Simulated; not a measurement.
# CuH₄ (doublet): one geometry, many settings at a displaced geometry (v2), part 2 of 2

Gaussian basis; the settings change from run to run. Earlier steps stand in the parts before.

**6. MRCISD+Q(relaxed)(5,8)/STO-3G**

Contents of in.yaml:

```yaml
crystal:
  periodic: [false, false, false]
  atoms:
    - {symbol: Cu, position_ang: [0.005466, 0.002885, 0.000666]}
    - {symbol: H, position_ang: [-0.159408, 0.492811, 1.508660]}
    - {symbol: H, position_ang: [-0.082788, -0.502717, 1.500480]}
    - {symbol: H, position_ang: [0.000321, 0.405118, -1.474108]}
    - {symbol: H, position_ang: [-0.102738, -0.577119, -1.576991]}
basis:
  gaussian: {orbitals: STO-3G}
magnetization: {spin_polarized: false, initial_magnetization: 1}
correlation: {method: fic_mrcisd_q_relaxed, electrons: all, active_space: {window: {electrons: 5, orbitals: 8}}}
accuracy: high
```

Launch:

```
dft run in.yaml --threads 1 --pin off --events-out ev --progress --plain --max-ram 2393MiB
```

The log of the run:

```text
Functional definition: HF
  name "HF"
  cite "Fock, Z. Phys. 61, 126 (1930) doi:10.1007/BF01340294"
  parent pbe
  exchange = exact_x
  correlation = 0
285 factors; integrals over basis functions are off by at most 7.2e-9 eV
mean field evaluation 1: about -43974.1422 eV, gradient 2.0e2 eV
mean field evaluation 2: about -43976.8996 eV, gradient 2.0e2 eV
mean field evaluation 4: about -44012.8719 eV, gradient 2.0e2 eV
mean field evaluation 8: about -44079.7004 eV, gradient 7.6e1 eV
mean field evaluation 16: about -44146.1560 eV, gradient 3.9e-1 eV
mean field evaluation 32: about -44146.1559 eV, gradient 4.1e-6 eV
mean field evaluation 64: about -44146.1559 eV, gradient 1.6e-3 eV
mean field evaluation 96: about -44146.6493 eV, gradient 9.9e-4 eV
mean field evaluation 128: about -44146.1545 eV, gradient 3.4e-3 eV
mean field evaluation 160: about -44135.1822 eV, gradient 1.2e1 eV
mean field evaluation 192: about -44146.6456 eV, gradient 7.6e-2 eV
mean field evaluation 224: about -44146.1555 eV, gradient 6.0e-2 eV
mean field evaluation 256: about -44146.1549 eV, gradient 5.3e-2 eV
mean field -44146.64925650 eV, -1622.3594365029 hartree, gradient 2.3e-8 eV, S^2 0.750000; 15 other end points of the search recorded, 0 dependent functions left out
reference -44146.64925650 eV, -1622.3594365029 hartree; 17, 16 occupied and 5, 6 virtual orbitals, 285 factors
state -44150.90924998 eV, -1622.5159883756 hartree
contracted CI cycle   1: correlation 0.00000000 eV, 0.0000000000 hartree, residual 9.95e0 eV
contracted CI cycle   2: correlation -1.94437636 eV, -0.0714545134 hartree, residual 3.72e0 eV
contracted CI cycle   3: correlation -2.24986413 eV, -0.0826809819 hartree, residual 1.59e0 eV
contracted CI cycle   4: correlation -2.30914087 eV, -0.0848593619 hartree, residual 9.67e-1 eV
contracted CI cycle   5: correlation -2.32871977 eV, -0.0855788731 hartree, residual 6.15e-1 eV
contracted CI cycle   6: correlation -2.33757371 eV, -0.0859042493 hartree, residual 4.28e-1 eV
contracted CI cycle   7: correlation -2.34236303 eV, -0.0860802535 hartree, residual 3.32e-1 eV
contracted CI cycle   8: correlation -2.34514574 eV, -0.0861825162 hartree, residual 2.54e-1 eV
contracted CI cycle   9: correlation -2.34663383 eV, -0.0862372027 hartree, residual 2.18e-1 eV
contracted CI cycle  10: correlation -2.34807495 eV, -0.0862901628 hartree, residual 2.31e-1 eV
contracted CI cycle  11: correlation -2.34973058 eV, -0.0863510060 hartree, residual 2.23e-1 eV
contracted CI cycle  12: correlation -2.35103898 eV, -0.0863990888 hartree, residual 1.84e-1 eV
contracted CI cycle  13: correlation -2.35181616 eV, -0.0864276498 hartree, residual 1.41e-1 eV
contracted CI cycle  14: correlation -2.35228564 eV, -0.0864449030 hartree, residual 9.88e-2 eV
contracted CI cycle  15: correlation -2.35251689 eV, -0.0864534011 hartree, residual 6.59e-2 eV
contracted CI cycle  16: correlation -2.35260223 eV, -0.0864565372 hartree, residual 3.52e-2 eV
contracted CI cycle  17: correlation -2.35262971 eV, -0.0864575470 hartree, residual 2.56e-2 eV
contracted CI cycle  18: correlation -2.35264514 eV, -0.0864581144 hartree, residual 2.10e-2 eV
contracted CI cycle  19: correlation -2.35265519 eV, -0.0864584834 hartree, residual 1.62e-2 eV
contracted CI cycle  20: correlation -2.35266172 eV, -0.0864587235 hartree, residual 1.45e-2 eV
contracted CI cycle  21: correlation -2.35266716 eV, -0.0864589235 hartree, residual 1.31e-2 eV
contracted CI cycle  22: correlation -2.35267129 eV, -0.0864590751 hartree, residual 1.04e-2 eV
contracted CI cycle  23: correlation -2.35267368 eV, -0.0864591631 hartree, residual 7.68e-3 eV
contracted CI cycle  24: correlation -2.35267514 eV, -0.0864592168 hartree, residual 6.22e-3 eV
contracted CI cycle  25: correlation -2.35267620 eV, -0.0864592557 hartree, residual 5.34e-3 eV
contracted CI cycle  26: correlation -2.35267692 eV, -0.0864592821 hartree, residual 4.07e-3 eV
contracted CI cycle  27: correlation -2.35267729 eV, -0.0864592958 hartree, residual 3.02e-3 eV
contracted CI cycle  28: correlation -2.35267751 eV, -0.0864593037 hartree, residual 2.21e-3 eV
contracted CI cycle  29: correlation -2.35267762 eV, -0.0864593078 hartree, residual 1.61e-3 eV
contracted CI cycle  30: correlation -2.35267768 eV, -0.0864593101 hartree, residual 1.28e-3 eV
contracted CI cycle  31: correlation -2.35267772 eV, -0.0864593114 hartree, residual 9.30e-4 eV
contracted CI cycle  32: correlation -2.35267774 eV, -0.0864593123 hartree, residual 7.46e-4 eV
contracted CI cycle  33: correlation -2.35267775 eV, -0.0864593128 hartree, residual 5.08e-4 eV
contracted CI cycle  34: correlation -2.35267776 eV, -0.0864593130 hartree, residual 3.56e-4 eV
contracted CI cycle  35: correlation -2.35267776 eV, -0.0864593131 hartree, residual 2.24e-4 eV
contracted CI cycle  36: correlation -2.35267776 eV, -0.0864593131 hartree, residual 1.62e-4 eV
contracted CI cycle  37: correlation -2.35267776 eV, -0.0864593132 hartree, residual 1.32e-4 eV
contracted CI cycle  38: correlation -2.35267777 eV, -0.0864593132 hartree, residual 8.94e-5 eV
contracted CI cycle  39: correlation -2.35267777 eV, -0.0864593132 hartree, residual 5.61e-5 eV
contracted CI cycle  40: correlation -2.35267777 eV, -0.0864593132 hartree, residual 4.17e-5 eV
contracted CI cycle  41: correlation -2.35267777 eV, -0.0864593132 hartree, residual 3.04e-5 eV
contracted CI cycle  42: correlation -2.35267777 eV, -0.0864593132 hartree, residual 1.98e-5 eV
state -44150.90924998 eV, -1622.5159883756 hartree; corrected -44153.54055791 eV, -1622.6126871585 hartree
Total energy: -44153.54055791 eV, -1622.6126871585 hartree
```

It took 12 s on 1 thread of Arm Neoverse V2, shared host; peak memory 0.26 GiB.

From the report: 1,568 determinants; active occupations 1.97, 1.05, 1.00, 0.95, 0.03, 0.00, 0.00, 0.00.

**7. MP2 on UHF/6-31G**

Changes to in.yaml since step 6:

```diff
@@ -9,5 +9,5 @@
 basis:
-  gaussian: {orbitals: STO-3G}
-magnetization: {spin_polarized: false, initial_magnetization: 1}
-correlation: {method: fic_mrcisd_q_relaxed, electrons: all, active_space: {window: {electrons: 5, orbitals: 8}}}
-accuracy: high
+  gaussian: {orbitals: 6-31G}
+magnetization: {spin_polarized: true, initial_magnetization: 1}
+correlation: {method: mp2, electrons: all}
+output: {forces: true}
```

The command is unchanged.

The log of the run:

```text
Functional definition: HF
  name "HF"
  cite "Fock, Z. Phys. 61, 126 (1930) doi:10.1007/BF01340294"
  parent pbe
  exchange = exact_x
  correlation = 0
411 factors; integrals over basis functions are off by at most 6.2e-4 eV
mean field evaluation 1: about -44643.8194 eV, gradient 3.4e1 eV
mean field evaluation 2: about -44643.8288 eV, gradient 3.4e1 eV
mean field evaluation 4: about -44647.4154 eV, gradient 2.8e0 eV
mean field evaluation 8: about -44647.5177 eV, gradient 2.9e-1 eV
mean field evaluation 16: about -44643.5780 eV, gradient 6.9e0 eV
mean field evaluation 32: about -44643.8174 eV, gradient 3.4e1 eV
mean field -44647.52109852 eV, -1640.7661371938 hartree, gradient 6.2e-6 eV, S^2 0.787557; 0 other end points of the search recorded, 0 dependent functions left out
reference -44647.52109852 eV, -1640.7661371938 hartree; 17, 16 occupied and 20, 21 virtual orbitals, 411 factors
second order -10.30263416 eV of doubles, -0.00000000 eV of singles
the calculation of the forces begins
Total energy: -44657.82373268 eV, -1641.1447520160 hartree
Atom 0 at     0.005466     0.002885     0.000666 Å, force    -0.138562    -0.173679     0.114685 eV/Å
Atom 1 at    -0.159408     0.492811     1.508660 Å, force     0.196721    -1.041324    -0.621970 eV/Å
Atom 2 at    -0.082788    -0.502717     1.500480 Å, force    -0.120911     0.829129    -0.228245 eV/Å
Atom 3 at     0.000321     0.405118    -1.474108 Å, force    -0.145023    -0.757744    -0.404768 eV/Å
Atom 4 at    -0.102738    -0.577119    -1.576991 Å, force     0.207776     1.143618     1.140299 eV/Å
Dipole moment:     0.039552    -0.047939    -0.000998 e Å
```

Wall time 0.96 s (1 thread of Arm Neoverse V2, shared host).

From the report: ⟨S²⟩ of the determinant 0.788 (pure doublet: 0.75).

**8. All runs side by side**

 † marks a result that the program doubts.

```csv
level,correlated,functions,energy (eV),time
BCCD(T) on UHF/6-31G,valence,37,-44656.9840,3.6 s
"MRCISD+Q(relaxed)(5,3)/STO-3G †",valence,22,-44153.1357,3.4 s
BCCD(T) on UHF/def2-mTZVP,outside noble gas,45,-44665.4535,4.7 s
BCCD(T) on ROHF/6-31G*,outside noble gas,44,-44656.9689,3.3 s
"MRCISD+Q(relaxed)(5,8)/STO-3G",all,22,-44153.5406,12 s
MP2 on UHF/6-31G,all,37,-44657.8237,0.96 s
```

**9. Results**

What follows sums up all 2 parts.

```
quantity                                value
    runs                                    6
quickest             MP2 on UHF/6-31G, 0.96 s
 slowest  MRCISD+Q(relaxed)(5,8)/STO-3G, 12 s
```

**Reading.** Total energies in different bases, with other cores or another treatment of relativity can't be set against each other. MRCISD+Q(relaxed)(5,8)/STO-3G took 13 times as long as MP2 on UHF/6-31G; the jobs differ in more than the method.
